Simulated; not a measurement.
# C3H9AlO: a spread of methods and bases

Aim: run C3H9AlO under a spread of inputs, and see what each costs and gives.

Method: the settings change from run to run; program: unnamed code, Gaussian basis.

### Step 1. The relaxed structure

The geometry comes from an earlier relaxation with PBE0-D4 in a triple-zeta def2 set; it is a stationary point, not always the lowest conformer.

SMILES `CO[CH](C)[AlH2]`, 14 atoms, charge 0, spin multiplicity 1.

Atoms are counted from 1 here; the program's logs count them from 0.

Bond lengths: C1–O2 1.393 Å, C1–H6 1.100 Å, C1–H7 1.091 Å, C1–H8 1.105 Å, O2–C3 1.424 Å, C3–C4 1.521 Å, C3–Al5 1.996 Å, C3–H9 1.104 Å, C4–H10 1.094 Å, C4–H11 1.094 Å, C4–H12 1.094 Å, Al5–H13 1.593 Å, Al5–H14 1.590 Å. Angles: O2–C1–H6 111.8°, O2–C1–H7 108.2°, O2–C1–H8 111.7°, H6–C1–H7 109.0°, H6–C1–H8 107.9°, H7–C1–H8 108.1°, C1–O2–C3 112.2°, O2–C3–C4 107.3°, O2–C3–Al5 112.7°, O2–C3–H9 108.8°, C4–C3–Al5 108.9°, C4–C3–H9 107.9°, Al5–C3–H9 111.1°, C3–C4–H10 110.8°, C3–C4–H11 110.7°, C3–C4–H12 111.7°, H10–C4–H11 108.0°, H10–C4–H12 108.3° and more.

As a file:

```xyz
14
C3H9AlO
C    -1.5857   -0.5661    1.1184
O    -0.5766   -1.0039    0.2643
C     0.4646   -0.0431    0.1247
C     1.5865   -0.7032   -0.6624
Al   -0.1270    1.5983   -0.8452
H    -1.2111   -0.3905    2.1377
H    -2.3597   -1.3338    1.1515
H    -2.0470    0.3719    0.7594
H     0.8551    0.2062    1.1267
H     2.4453   -0.0319   -0.7520
H     1.9229   -1.6174   -0.1635
H     1.2640   -0.9841   -1.6697
H     0.8174    2.8805   -0.8525
H    -1.4616    1.5881   -1.7086
```

### Step 2. B2GP-PLYP/cc-pVTZ

Options: charge +1, multiplicity 2, finite nuclei, high accuracy, the search for lower states set to full.

in.yaml

```yaml
crystal:
  periodic: [false, false, false]
  atoms:
    - {symbol: C, position_ang: [-1.585740, -0.566117, 1.118373]}
    - {symbol: O, position_ang: [-0.576596, -1.003921, 0.264322]}
    - {symbol: C, position_ang: [0.464559, -0.043122, 0.124675]}
    - {symbol: C, position_ang: [1.586455, -0.703243, -0.662365]}
    - {symbol: Al, position_ang: [-0.127021, 1.598253, -0.845211]}
    - {symbol: H, position_ang: [-1.211088, -0.390509, 2.137702]}
    - {symbol: H, position_ang: [-2.359658, -1.333798, 1.151522]}
    - {symbol: H, position_ang: [-2.046988, 0.371870, 0.759443]}
    - {symbol: H, position_ang: [0.855149, 0.206197, 1.126666]}
    - {symbol: H, position_ang: [2.445269, -0.031911, -0.751998]}
    - {symbol: H, position_ang: [1.922860, -1.617382, -0.163507]}
    - {symbol: H, position_ang: [1.264012, -0.984106, -1.669650]}
    - {symbol: H, position_ang: [0.817398, 2.880479, -0.852473]}
    - {symbol: H, position_ang: [-1.461610, 1.588110, -1.708599]}
basis:
  gaussian: {orbitals: cc-pVTZ, nuclear_model: gaussian}
total_charge: 1
magnetization: {spin_polarized: true, initial_magnetization: 1}
hamiltonian: {xc: {name: B2GP-PLYP}}
accuracy: high
scf: {lower_state_search: full}
output: {forces: true}
```

On the command line:

```sh
$ dft run in.yaml --threads 4 --pin off --events-out ev --progress --plain --max-ram 10444MiB
```

Output, cut to the lines that bear on the results:

```text
Functional definition: B2GP-PLYP
  name "B2GP-PLYP"
  cite "Karton, Tarnopolsky, Lamère, Schatz & Martin, J. Phys. Chem. A 112, 12868 (2008) doi:10.1021/jp801805p"
  cite "Becke, Phys. Rev. A 38, 3098 (1988) doi:10.1103/PhysRevA.38.3098"
  cite "Lee, Yang & Parr, Phys. Rev. B 37, 785 (1988) doi:10.1103/PhysRevB.37.785"
[...]
5156 factors; integrals over basis functions are off by at most 9.9e-9 eV
[...]
mean field -11875.00727592 eV, -436.3984682211 hartree, gradient 2.5e-8 eV, S^2 0.763107; 7 other end points of the search recorded, 0 dependent functions left out
9 core orbitals not correlated: weight in the atoms' cores, before any rotation towards them, 1.000 or more for the frozen orbitals, at most 0.000 for the correlated occupied ones
reference -11875.00730025 eV, -436.3984691152 hartree; 15, 14 occupied and 256, 257 virtual orbitals, 5156 factors
second order -25.90492676 eV of doubles, -0.00000000 eV of singles
[...]
Total energy: -11884.33307389 eV, -436.7411849751 hartree
Atom 0 at    -1.585740    -0.566117     1.118373 Å, force    -1.584431     0.181423     1.405569 eV/Å
Atom 1 at    -0.576596    -1.003921     0.264322 Å, force     2.009294     2.633717    -1.144199 eV/Å
Atom 2 at     0.464559    -0.043122     0.124675 Å, force     0.298276    -5.156453     1.544573 eV/Å
Atom 3 at     1.586455    -0.703243    -0.662365 Å, force     0.162047     0.612329    -0.978237 eV/Å
Atom 4 at    -0.127021     1.598253    -0.845211 Å, force    -0.603807     2.133377    -1.481909 eV/Å
Atom 5 at    -1.211088    -0.390509     2.137702 Å, force     0.006042    -0.100972    -0.322283 eV/Å
Atom 6 at    -2.359658    -1.333798     1.151522 Å, force     0.228186     0.156210    -0.061164 eV/Å
Atom 7 at    -2.046988     0.371870     0.759443 Å, force     0.152651    -0.430228    -0.003112 eV/Å
Atom 8 at     0.855149     0.206197     1.126666 Å, force    -0.637294     0.942448    -0.109059 eV/Å
Atom 9 at     2.445269    -0.031911    -0.751998 Å, force    -0.154507    -0.119273     0.048057 eV/Å
Atom 10 at     1.922860    -1.617382    -0.163507 Å, force    -0.236305     0.224511     0.133003 eV/Å
Atom 11 at     1.264012    -0.984106    -1.669650 Å, force     0.080443    -0.010763     0.174370 eV/Å
Atom 12 at     0.817398     2.880479    -0.852473 Å, force     0.073366    -0.601528     0.357083 eV/Å
Atom 13 at    -1.461610     1.588110    -1.708599 Å, force     0.206036    -0.464797     0.437309 eV/Å
Dipole moment:     0.081912     0.181970     0.243070 e Å
```

Wall time 1.8 min (4 threads of INTEL XEON PLATINUM 8581C at 2.30GHz, shared host); peak memory 3 GiB.

Largest force 5.391 eV/Å, ⟨S²⟩ 0.763.

### Step 3. RPBE/STO-3G

Options: charge +1, multiplicity 2, atoms shaken by 0.15 Å, density fitting with def2-universal-jkfit, a grid of angular degree 11, D3(BJ) dispersion, high accuracy.

in.yaml

```yaml
crystal:
  periodic: [false, false, false]
  atoms:
    - {symbol: C, position_ang: [-1.524882, -0.632037, 1.245508]}
    - {symbol: O, position_ang: [-0.502289, -1.040146, 0.550191]}
    - {symbol: C, position_ang: [0.276832, -0.222012, 0.109825]}
    - {symbol: C, position_ang: [1.596921, -0.432603, -0.583135]}
    - {symbol: Al, position_ang: [-0.181219, 1.284647, -0.658093]}
    - {symbol: H, position_ang: [-1.311219, -0.311569, 2.061084]}
    - {symbol: H, position_ang: [-2.266591, -1.348960, 0.986330]}
    - {symbol: H, position_ang: [-2.030788, 0.410757, 0.780456]}
    - {symbol: H, position_ang: [0.955568, 0.145501, 1.349617]}
    - {symbol: H, position_ang: [2.395743, 0.062979, -0.854599]}
    - {symbol: H, position_ang: [1.848789, -1.718986, -0.404133]}
    - {symbol: H, position_ang: [1.377632, -1.262970, -1.611419]}
    - {symbol: H, position_ang: [0.739735, 2.814213, -0.896194]}
    - {symbol: H, position_ang: [-1.312532, 1.840432, -1.750416]}
basis:
  gaussian: {orbitals: STO-3G, fitting: {mean_field: def2-universal-jkfit}, final_grid: {core_spheres: 5, valence_spheres: 4, degree: 11}}
total_charge: 1
magnetization: {spin_polarized: true, initial_magnetization: 1}
hamiltonian: {xc: {name: RPBE}, dispersion: d3bj}
accuracy: high
```

Launched as before.

Output:

```text
Functional definition: RPBE
  name "RPBE"
  cite "Hammer, Hansen & Nørskov, Phys. Rev. B 59, 7413 (1999) doi:10.1103/PhysRevB.59.7413"
  cite "Perdew, Burke & Ernzerhof, Phys. Rev. Lett. 77, 3865 (1996) doi:10.1103/PhysRevLett.77.3865"
  parameter kappa = 0.804
  parameter beta = 0.06672455060314922
  exchange = rpbe_x(kappa = kappa, mu = beta*pi^2/3)
  correlation = pbe_c(beta = beta)
592 factors; integrals over basis functions are off by at most 7.0e-3 eV
mean field evaluation 1: about -11733.2792 eV, gradient 2.2e1 eV
mean field evaluation 2: about -11676.8647 eV, gradient 9.1e1 eV
mean field evaluation 4: about -11737.2617 eV, gradient 9.3e0 eV
mean field evaluation 8: about -11737.9272 eV, gradient 6.7e-1 eV
mean field evaluation 16: about -11737.8819 eV, gradient 2.4e-3 eV
mean field evaluation 32: about -11737.3356 eV, gradient 2.5e0 eV
mean field -11737.88191458 eV, -431.3592041388 hartree, gradient 4.4e-8 eV, S^2 0.759184; 1 other end points of the search recorded, 0 dependent functions left out
reference -11737.88191537 eV, -431.3592041678 hartree; 24, 23 occupied and 14, 15 virtual orbitals, 592 factors
Total energy: -11739.41037790 eV, -431.4153741297 hartree
```

Wall time 0.35 s (4 threads of INTEL XEON PLATINUM 8581C at 2.30GHz, shared host).

⟨S²⟩ 0.759.

### Step 4. LC-wPBE/aug-pcseg-2

Options: a grid of angular degree 23.

in.yaml

```yaml
crystal:
  periodic: [false, false, false]
  atoms:
    - {symbol: C, position_ang: [-1.585740, -0.566117, 1.118373]}
    - {symbol: O, position_ang: [-0.576596, -1.003921, 0.264322]}
    - {symbol: C, position_ang: [0.464559, -0.043122, 0.124675]}
    - {symbol: C, position_ang: [1.586455, -0.703243, -0.662365]}
    - {symbol: Al, position_ang: [-0.127021, 1.598253, -0.845211]}
    - {symbol: H, position_ang: [-1.211088, -0.390509, 2.137702]}
    - {symbol: H, position_ang: [-2.359658, -1.333798, 1.151522]}
    - {symbol: H, position_ang: [-2.046988, 0.371870, 0.759443]}
    - {symbol: H, position_ang: [0.855149, 0.206197, 1.126666]}
    - {symbol: H, position_ang: [2.445269, -0.031911, -0.751998]}
    - {symbol: H, position_ang: [1.922860, -1.617382, -0.163507]}
    - {symbol: H, position_ang: [1.264012, -0.984106, -1.669650]}
    - {symbol: H, position_ang: [0.817398, 2.880479, -0.852473]}
    - {symbol: H, position_ang: [-1.461610, 1.588110, -1.708599]}
basis:
  gaussian: {orbitals: aug-pcseg-2, final_grid: {core_spheres: 8, valence_spheres: 7, degree: 23}}
hamiltonian: {xc: {name: LC-wPBE}}
output: {forces: true}
```

Same command.

Output, cut to the lines that bear on the results:

```text
Functional definition: LC-wPBE
  name "LC-wPBE"
  cite "Vydrov & Scuseria, J. Chem. Phys. 125, 234109 (2006) doi:10.1063/1.2409292"
  cite "Heyd & Scuseria, J. Chem. Phys. 120, 7274 (2004) doi:10.1063/1.1668634"
  cite "Ernzerhof & Perdew, J. Chem. Phys. 109, 3313 (1998) doi:10.1063/1.476928"
  cite "Perdew, Burke & Ernzerhof, Phys. Rev. Lett. 77, 3865 (1996) doi:10.1103/PhysRevLett.77.3865"
  parent pbe
[...]
1672 factors; their error is unknown
1043 factors; integrals over basis functions are off by at most 2.6e-5 eV
[...]
mean field -11897.75235651 eV, -437.2343345157 hartree, gradient 4.4e-5 eV, S^2 0.000000; 0 other end points of the search recorded, 0 dependent functions left out
[...]
reference -11897.75235652 eV, -437.2343345161 hartree; 24, 24 occupied and 417, 417 virtual orbitals, 1672 factors
Total energy: -11897.75235652 eV, -437.2343345161 hartree
[...]
Atom 4 at    -0.127021     1.598253    -0.845211 Å, force     0.035392    -0.053997    -0.020986 eV/Å
Atom 5 at    -1.211088    -0.390509     2.137702 Å, force    -0.025238    -0.028999    -0.093375 eV/Å
Atom 6 at    -2.359658    -1.333798     1.151522 Å, force     0.051913     0.063803     0.007408 eV/Å
Atom 7 at    -2.046988     0.371870     0.759443 Å, force     0.035847    -0.102396     0.029218 eV/Å
Atom 8 at     0.855149     0.206197     1.126666 Å, force    -0.035950    -0.050628    -0.087649 eV/Å
Atom 9 at     2.445269    -0.031911    -0.751998 Å, force    -0.052241    -0.046649     0.002126 eV/Å
Atom 10 at     1.922860    -1.617382    -0.163507 Å, force    -0.037001     0.092598    -0.043373 eV/Å
Atom 11 at     1.264012    -0.984106    -1.669650 Å, force     0.016245     0.023879     0.077798 eV/Å
Atom 12 at     0.817398     2.880479    -0.852473 Å, force    -0.067776    -0.091615     0.013242 eV/Å
Atom 13 at    -1.461610     1.588110    -1.708599 Å, force     0.085575     0.006237     0.071473 eV/Å
Dipole moment:     0.040970     0.100045     0.196417 e Å
```

It took 6.5 s on 4 threads of INTEL XEON PLATINUM 8581C at 2.30GHz, shared host; peak memory 2 GiB.

Largest force 0.171 eV/Å, dipole 1.08 D.

### Step 5. PBE/def2-TZVPP

Options: atoms shaken by 0.08 Å, relativity set to none, the search for lower states set to off.

in.yaml

```yaml
crystal:
  periodic: [false, false, false]
  atoms:
    - {symbol: C, position_ang: [-1.585370, -0.468717, 1.238794]}
    - {symbol: O, position_ang: [-0.757364, -0.972895, 0.156851]}
    - {symbol: C, position_ang: [0.500612, -0.076544, 0.014452]}
    - {symbol: C, position_ang: [1.609038, -0.675407, -0.587039]}
    - {symbol: Al, position_ang: [-0.162164, 1.623998, -0.756540]}
    - {symbol: H, position_ang: [-1.057437, -0.533246, 2.081805]}
    - {symbol: H, position_ang: [-2.217223, -1.378570, 1.209534]}
    - {symbol: H, position_ang: [-2.077149, 0.319808, 0.811229]}
    - {symbol: H, position_ang: [0.884055, 0.111335, 1.046336]}
    - {symbol: H, position_ang: [2.476771, -0.050250, -0.793705]}
    - {symbol: H, position_ang: [1.899725, -1.578587, -0.240853]}
    - {symbol: H, position_ang: [1.182818, -1.157623, -1.709401]}
    - {symbol: H, position_ang: [0.658340, 2.925611, -0.764098]}
    - {symbol: H, position_ang: [-1.357895, 1.592675, -1.737849]}
basis:
  gaussian: {orbitals: def2-TZVPP}
hamiltonian: {xc: {name: PBE}, pseudopotentials: {relativity: none}}
scf: {lower_state_search: off}
```

The command is unchanged.

Output, cut to the lines that bear on the results:

```text
Functional definition: PBE
  name "PBE"
  cite "Perdew, Burke & Ernzerhof, Phys. Rev. Lett. 77, 3865 (1996) doi:10.1103/PhysRevLett.77.3865"
  parent pbe
[...]
1491 factors; their error is unknown
[...]
mean field -11890.18713179 eV, -436.9563176352 hartree, gradient 6.4e-7 eV, S^2 0.000000; 0 other end points of the search recorded, 0 dependent functions left out
reference -11890.18718572 eV, -436.9563196169 hartree; 24, 24 occupied and 268, 268 virtual orbitals, 1491 factors
Total energy: -11890.18718572 eV, -436.9563196169 hartree
Checks for a lower state left out: stability, starts, cluster_reference, orbital_swaps, neighbouring_geometries, increment
```

It took 1 s on 4 threads of INTEL XEON PLATINUM 8581C at 2.30GHz, shared host; peak memory 0.41 GiB.

### Step 6. B3LYP/x2c-TZVPPall

Options: coordinates scaled by 0.96.

in.yaml

```yaml
crystal:
  periodic: [false, false, false]
  atoms:
    - {symbol: C, position_ang: [-1.522311, -0.543472, 1.073638]}
    - {symbol: O, position_ang: [-0.553532, -0.963764, 0.253749]}
    - {symbol: C, position_ang: [0.445976, -0.041397, 0.119688]}
    - {symbol: C, position_ang: [1.522997, -0.675114, -0.635870]}
    - {symbol: Al, position_ang: [-0.121940, 1.534323, -0.811402]}
    - {symbol: H, position_ang: [-1.162644, -0.374889, 2.052194]}
    - {symbol: H, position_ang: [-2.265272, -1.280446, 1.105461]}
    - {symbol: H, position_ang: [-1.965108, 0.356996, 0.729065]}
    - {symbol: H, position_ang: [0.820943, 0.197949, 1.081600]}
    - {symbol: H, position_ang: [2.347458, -0.030634, -0.721918]}
    - {symbol: H, position_ang: [1.845946, -1.552686, -0.156966]}
    - {symbol: H, position_ang: [1.213451, -0.944742, -1.602864]}
    - {symbol: H, position_ang: [0.784702, 2.765260, -0.818374]}
    - {symbol: H, position_ang: [-1.403146, 1.524586, -1.640255]}
basis:
  gaussian: {orbitals: x2c-TZVPPall}
hamiltonian: {xc: {name: B3LYP}}
```

The command is unchanged.

Output, cut to the lines that bear on the results:

```text
Functional definition: B3LYP
  name "B3LYP"
  cite "Stephens, Devlin, Chabalowski & Frisch, J. Phys. Chem. 98, 11623 (1994) doi:10.1021/j100096a001"
  cite "Becke, Phys. Rev. A 38, 3098 (1988) doi:10.1103/PhysRevA.38.3098"
  cite "Lee, Yang & Parr, Phys. Rev. B 37, 785 (1988) doi:10.1103/PhysRevB.37.785"
  cite "Vosko, Wilk & Nusair, Can. J. Phys. 58, 1200 (1980) doi:10.1139/p80-159"
[...]
1508 factors; their error is unknown
[...]
mean field -11917.90206736 eV, -437.9748227313 hartree, gradient 5.0e-5 eV, S^2 0.000000; 0 other end points of the search recorded, 0 dependent functions left out
reference -11917.90239332 eV, -437.9748347103 hartree; 24, 24 occupied and 268, 268 virtual orbitals, 1508 factors
Total energy: -11917.90239332 eV, -437.9748347103 hartree
Relativity: scalar
```

It took 2 s on 4 threads of INTEL XEON PLATINUM 8581C at 2.30GHz, shared host; peak memory 0.63 GiB.

### Step 7. wB97X-V/cc-pVTZ

in.yaml

```yaml
crystal:
  periodic: [false, false, false]
  atoms:
    - {symbol: C, position_ang: [-1.585740, -0.566117, 1.118373]}
    - {symbol: O, position_ang: [-0.576596, -1.003921, 0.264322]}
    - {symbol: C, position_ang: [0.464559, -0.043122, 0.124675]}
    - {symbol: C, position_ang: [1.586455, -0.703243, -0.662365]}
    - {symbol: Al, position_ang: [-0.127021, 1.598253, -0.845211]}
    - {symbol: H, position_ang: [-1.211088, -0.390509, 2.137702]}
    - {symbol: H, position_ang: [-2.359658, -1.333798, 1.151522]}
    - {symbol: H, position_ang: [-2.046988, 0.371870, 0.759443]}
    - {symbol: H, position_ang: [0.855149, 0.206197, 1.126666]}
    - {symbol: H, position_ang: [2.445269, -0.031911, -0.751998]}
    - {symbol: H, position_ang: [1.922860, -1.617382, -0.163507]}
    - {symbol: H, position_ang: [1.264012, -0.984106, -1.669650]}
    - {symbol: H, position_ang: [0.817398, 2.880479, -0.852473]}
    - {symbol: H, position_ang: [-1.461610, 1.588110, -1.708599]}
basis:
  gaussian: {orbitals: cc-pVTZ}
hamiltonian: {xc: {name: wB97X-V}}
```

Same command.

Output, cut to the lines that bear on the results:

```text
Functional definition: wB97X-V
  name "wB97X-V"
  cite "Mardirossian & Head-Gordon, Phys. Chem. Chem. Phys. 16, 9904 (2014) doi:10.1039/C3CP54374A"
  cite "Becke, J. Chem. Phys. 107, 8554 (1997) doi:10.1063/1.475007"
  cite "Vydrov & Van Voorhis, J. Chem. Phys. 133, 244103 (2010) doi:10.1063/1.3521275"
[...]
      + integral(e_c_pw_opposite_spin*poly(b97_u_opposite, cos0, cos1)) + vv10(b, c)
1481 factors; their error is unknown
396 factors; integrals over basis functions are off by at most 1.4e-5 eV
[...]
mean field -11900.11561211 eV, -437.3211825568 hartree, gradient 2.0e-5 eV, S^2 0.000000; 0 other end points of the search recorded, 0 dependent functions left out
reference -11900.11560955 eV, -437.3211824631 hartree; 24, 24 occupied and 256, 256 virtual orbitals, 1481 factors
Total energy: -11900.11560955 eV, -437.3211824631 hartree
```

It took 4.3 s on 4 threads of INTEL XEON PLATINUM 8581C at 2.30GHz, shared host; peak memory 0.78 GiB.

### Step 8. BLYP/cc-pVDZ

Options: coordinates scaled by 0.92, D3(BJ) dispersion.

in.yaml

```yaml
crystal:
  periodic: [false, false, false]
  atoms:
    - {symbol: C, position_ang: [-1.458881, -0.520828, 1.028903]}
    - {symbol: O, position_ang: [-0.530468, -0.923607, 0.243176]}
    - {symbol: C, position_ang: [0.427394, -0.039672, 0.114701]}
    - {symbol: C, position_ang: [1.459538, -0.646984, -0.609376]}
    - {symbol: Al, position_ang: [-0.116859, 1.470393, -0.777594]}
    - {symbol: H, position_ang: [-1.114201, -0.359269, 1.966686]}
    - {symbol: H, position_ang: [-2.170885, -1.227094, 1.059400]}
    - {symbol: H, position_ang: [-1.883229, 0.342121, 0.698687]}
    - {symbol: H, position_ang: [0.786737, 0.189701, 1.036533]}
    - {symbol: H, position_ang: [2.249647, -0.029358, -0.691838]}
    - {symbol: H, position_ang: [1.769031, -1.487991, -0.150426]}
    - {symbol: H, position_ang: [1.162891, -0.905378, -1.536078]}
    - {symbol: H, position_ang: [0.752006, 2.650041, -0.784275]}
    - {symbol: H, position_ang: [-1.344681, 1.461061, -1.571911]}
basis:
  gaussian: {orbitals: cc-pVDZ}
hamiltonian: {xc: {name: BLYP}, dispersion: d3bj}
```

The command is unchanged.

Output:

```text
Functional definition: BLYP
  name "BLYP"
  cite "Becke, Phys. Rev. A 38, 3098 (1988) doi:10.1103/PhysRevA.38.3098"
  cite "Lee, Yang & Parr, Phys. Rev. B 37, 785 (1988) doi:10.1103/PhysRevB.37.785"
  parameter beta = 0.0042
  parameter a = 0.04918
  parameter b = 0.132
  parameter c = 0.2533
  parameter d = 0.349
  exchange = b88_x(beta = beta)
  correlation = lyp_c(a = a, b = b, c = c, d = d)
1450 factors; their error is unknown
mean field evaluation 1: about -11878.9715 eV, gradient 7.9e1 eV
mean field evaluation 2: about -11816.0166 eV, gradient 1.7e2 eV
mean field evaluation 4: about -11894.3978 eV, gradient 8.5e0 eV
mean field evaluation 8: about -11894.5937 eV, gradient 2.9e-1 eV
mean field evaluation 16: about -11894.5384 eV, gradient 1.5e-4 eV
mean field -11894.53838815 eV, -437.1162233567 hartree, gradient 3.6e-5 eV, S^2 0.000000; 0 other end points of the search recorded, 0 dependent functions left out
reference -11894.53875918 eV, -437.1162369921 hartree; 24, 24 occupied and 95, 95 virtual orbitals, 1450 factors
Total energy: -11895.16205727 eV, -437.1391427741 hartree
```

Run time: 0.6 s. Hardware: 4 threads of INTEL XEON PLATINUM 8581C at 2.30GHz, shared host.

[end of part 1 of 2]

Hardware for the timed runs behind this: 4 threads of Intel Xeon Platinum 8581C. The machines were shared with other jobs. The program was a development build.
